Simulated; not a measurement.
**WCl6: a trial structure relaxed**

Aim: relax WCl6 from this start, structure listed in a database for this formula (R-3, No. 148), and see where it ends.

Program: an electronic-structure code. Level of theory: DFT PBE, scalar-relativistic, plane waves, PAW. These are calculated values, not measurements.

2 further runs of the same task are left out: 1 that didn't finish, 1 set aside as unsound or not needed.

### 1 Starting point

It takes space group R-3 (No. 148, trigonal). Conventional cell: a = 6.236 Å, b = 6.236 Å, c = 17.011 Å, α = 90.00°, β = 90.00°, γ = 120.00°. Around W (site symmetry -3) lie 6 Cl at 2.29 Å. Cl (site symmetry 1) is surrounded by 1 W at 2.29 Å.

As a file:

```
W Cl
1.0
     3.11778    1.80005    5.67032
    -3.11778    1.80005    5.67032
     0.00000   -3.60010    5.67032
W Cl
1 6
Direct
  0.00000 0.00000 0.00000
  0.91810 0.62370 0.22481
  0.08190 0.37630 0.77519
  0.22481 0.91810 0.62370
  0.62370 0.22481 0.91810
  0.77519 0.08190 0.37630
  0.37630 0.77519 0.08190
```

### 2 Probe: one point at the start

input.yaml

```yaml
crystal:
  lattice:
    - [3.1177769355, 1.800049353, 5.6703230063]
    - [-3.1177769355, 1.800049353, 5.6703230063]
    - [0.0, -3.600098706, 5.6703230063]
  atoms:
    - { symbol: W, position: [0.0, 0.0, 0.0] }
    - { symbol: Cl, position: [0.9180995, 0.62369844, 0.22480635] }
    - { symbol: Cl, position: [0.0819005, 0.37630156, 0.77519365] }
    - { symbol: Cl, position: [0.22480635, 0.9180995, 0.62369844] }
    - { symbol: Cl, position: [0.62369844, 0.22480635, 0.9180995] }
    - { symbol: Cl, position: [0.77519365, 0.0819005, 0.37630156] }
    - { symbol: Cl, position: [0.37630156, 0.77519365, 0.0819005] }
basis:
  ecutwfc: 420
kpoints:
  mp_grid: { grid: [6, 6, 6] }
hamiltonian:
  xc: pbe
scf:
  occupations: { method: gaussian, width: 0.1 }
  lower_state_search: "off"
output:
  forces: true
  stress: true
  eigenvalues: true
```

On the command line:

```bash
$ dft run input.yaml --threads 1 --pin off --max-ram 2560MiB --backend cpu --events-out ev --progress --plain --runs-dir out
```

Log:

```text
Warning: RAYON_NUM_THREADS=1 ignored (pool sized by the plan → 1); use --threads N
Engine: dft, aarch64-unknown-linux-gnu
Pseudopotentials: kind: paw
Pseudopotential: W, paw, valence charge 14, recommended cutoff 420 eV (normal), W.paw
Pseudopotential: Cl, paw, valence charge 7, recommended cutoff 420 eV (normal), Cl.paw
Functional definition: PBE
  parameter kappa = 0.804
  parameter beta = 0.06672455060314922
  exchange = pbe_x(kappa = kappa, mu = beta*pi^2/3)
  correlation = pbe_c(beta = beta)
Crystal: 7 atoms, lattice volume = 190.936 Å³
Basis set: ecut = 420 eV, 3769 PW (Γ), exchange–correlation on 90×90×90 points (8 copies of the dense FFT grid, shifted against one another)
Bands: 35, of which v1, the nominal top of the filled ones, is band 28 counted from 1 (27 counted from 0)
Symmetry: 6 space group operations
Space group: R-3 (ITA 148), of the structure as read, at distance tolerance 5.8e-5 Å
k-points: 40 of 216
Non-local potential: W, projectors of the file, l = 0: 3, l = 1: 2, l = 2: 2, l = 3: 1
Non-local potential: Cl, projectors of the file, l = 0: 2, l = 1: 2, l = 2: 2
PAW form: soft (Blöchl's): semilocal exchange-correlation on the pseudo side does not see the compensation charge
PAW one-centre angular grid: W, 590 points (default); XC on 64 Gauss nodes
PAW one-centre angular grid: Cl, 110 points (default); XC on 64 Gauss nodes
Initial density: superposition of atomic densities (neutral atoms: chi_scale 0, normalization atom), corrected by the library's trained network
Initial wavefunctions: pseudopotential atomic-orbital guess
Functional: x = pbe(κ = 0.804, μ = 0.2195149727645171), c = pbe(β = 0.06672455060314922)
SCF iter   1: F=—  HF=-16867.842401 eV  |F-HF|=—  |Δ(HF+E_count)|=         —  Δρ=6.68e-4  dr2=7.71e-4  ethr=1.77e-3  ⟨swp⟩=6.9  Hψ=6372  notcnv=0
preconditioner: auto → Resta (q_TF=auto, 2.224 Å⁻¹)  ε∞=4.7  [insulator: Δε(μ)=1.722 eV  Ē_g=9.742 eV  σ=0.100 eV  W_gap=1.00  n_scr=34 (ndim 8)  ℏωp=18.6 eV  f_vac=0.077  D(μ)=0.00/eV (n_scr^D=0)  ε∞_Penn≈4.7]
SCF iter   2: F=—  HF=-16867.842545 eV  |F-HF|=—  |Δ(HF+E_count)|=   1.44e-4  Δρ=4.43e-4  dr2=5.56e-4  ethr=1.38e-6  ⟨swp⟩=3.2  Hψ=3358  notcnv=0
SCF iter   3: F=—  HF=-16867.842594 eV  |F-HF|=—  |Δ(HF+E_count)|=   4.90e-5  Δρ=2.38e-4  dr2=5.91e-5  ethr=9.94e-7  ⟨swp⟩=2.0  Hψ=1708  notcnv=0
SCF iter   4: F=—  HF=-16867.842826 eV  |F-HF|=—  |Δ(HF+E_count)|=   2.32e-4  Δρ=8.06e-5  dr2=1.77e-5  ethr=1.06e-7  ⟨swp⟩=2.0  Hψ=2279  notcnv=0
SCF iter   5: F=—  HF=-16867.842850 eV  |F-HF|=—  |Δ(HF+E_count)|=   2.41e-5  Δρ=3.31e-5  dr2=4.72e-6  ethr=3.15e-8  ⟨swp⟩=2.3  Hψ=2076  notcnv=0
SCF iter   6: F=-16867.842852 eV  HF=-16867.842852 eV  |F-HF|=3.43e-8  |Δ(HF+E_count)|=   2.25e-6  Δρ=4.80e-6  dr2=8.10e-8  ethr=1.79e-10  ⟨swp⟩=9.7  Hψ=7353  notcnv=0
SCF 1 converged in 6 iterations: F = -16867.842852 eV  dr2 = 8.10e-8
SCF converged after 6 iterations
Free energy (F): -16867.842852 eV
Harris-Foulkes:  -16867.842852 eV  (|F-HF|=3.43e-8)
Internal energy: -16867.842852 eV  (E = F + TS)
E sigma→0 (E₀):  -16867.842852 eV
Fermi energy:    2.524738 eV
--- Per-component energies (eV) ---
  E_band       = -519.212633
  E_kinetic    = 1408.366233
  E_local      = -3644.924624  (includes V_loc(G=0)·N_el)
  E_nonlocal   = 169.262482
  E_hartree    = 1307.911033
  E_xc         = -904.964331
  E_vxc        = -964.362642  (∫ρ·V_xc dr)
  E_paw        = -12515.951237  (= ΣΔE_a)
  E_vpaw       = -103.370200  (= ΣTr[D̂ρ^β])
  E_aug_tail   = 0.000493  (compensation charges beyond the density's cutoff)
  E_ewald      = -2687.542900
  E_smearing   = -0.000000  (= −TS)
  E_closure    = 0.000000  (closes the sum)
  Σ components = -16867.842852   (vs F -16867.842852, Δ=0.00e0)
--- Forces (eV/Å), atoms counted from 1 ---
  atom   1  W      0.00000000     0.00000000     0.00000000
  atom   2  Cl     0.05490177    -0.10825971    -0.10071819
  atom   3  Cl    -0.05490177     0.10825971     0.10071819
  atom   4  Cl     0.06630477     0.10167619    -0.10071819
  atom   5  Cl    -0.12120654     0.00658352    -0.10071819
  atom   6  Cl    -0.06630477    -0.10167619     0.10071819
  atom   7  Cl     0.12120654    -0.00658352     0.10071819
  max |Σ_I F_I| component: 5.55e-17 eV/Å
--- Stress (GPa, compression-positive) ---
        1.587336       0.000000      -0.000000
       -0.000000       1.587336       0.000000
       -0.000000       0.000000       1.647809
  P = ⅓ Tr σ = 1.6075 GPa (16.075 kbar)
--- Band table (eV; the first three rows and the last of 40) ---
  k-point 0: bands = ["-73.1365", "-37.2634", "-37.2634", "-37.2628", "-12.6931", "-11.7863", "-11.7863", "-11.5492", "-11.4878", "-11.4878", "-2.6607", "-2.0841", "-2.0841", "-1.8337", "-1.5645", "-1.5645", "-0.8806", "-0.8806", "-0.6568", "0.3393", "0.9663", "1.1087", "1.1087", "1.4255", "1.4255", "1.4685", "1.4685", "1.5366", "3.3787", "3.6936", "3.6936", "7.2368", "7.2368", "8.9156", "10.3018"]
  k-point 1: bands = ["-73.1365", "-37.2633", "-37.2633", "-37.2628", "-12.6516", "-11.7958", "-11.7840", "-11.5540", "-11.5276", "-11.4945", "-2.6185", "-2.1140", "-2.0660", "-1.7935", "-1.6137", "-1.5704", "-0.9084", "-0.7271", "-0.5855", "0.4738", "0.8989", "1.0055", "1.1278", "1.1742", "1.2746", "1.4594", "1.4857", "1.6042", "3.4734", "3.6463", "3.7558", "7.1709", "7.2258", "9.2825", "10.6096"]
  k-point 2: bands = ["-73.1365", "-37.2634", "-37.2633", "-37.2628", "-12.5550", "-11.8113", "-11.7771", "-11.6613", "-11.5364", "-11.5008", "-2.5460", "-2.1736", "-2.0667", "-1.7604", "-1.4998", "-1.4470", "-1.0142", "-0.6372", "-0.4208", "0.5357", "0.6341", "0.8226", "0.9970", "1.1043", "1.3759", "1.4187", "1.4672", "1.5672", "3.4945", "3.6114", "3.9076", "7.0631", "7.2236", "10.1759", "10.5441"]
  k-point 39: bands = ["-73.1365", "-37.2633", "-37.2633", "-37.2628", "-12.5382", "-11.7653", "-11.7653", "-11.7641", "-11.5116", "-11.5116", "-2.4061", "-2.1783", "-2.1783", "-1.4732", "-1.4108", "-1.4108", "-0.6855", "-0.6855", "-0.5631", "0.1787", "0.4021", "0.7339", "0.7339", "1.1412", "1.3811", "1.3811", "1.4862", "1.4862", "3.6568", "3.8287", "3.8287", "7.0589", "7.0589", "10.5224", "10.5635"]
```

It took 23 s on 1 thread of Arm Neoverse N1, shared host; peak memory 0.51 GiB.

The probe gives pressure 1.6 GPa, largest force 0.16 eV/Å, gap on this mesh 1.72 eV.

(Continued in part 2 of 3.)
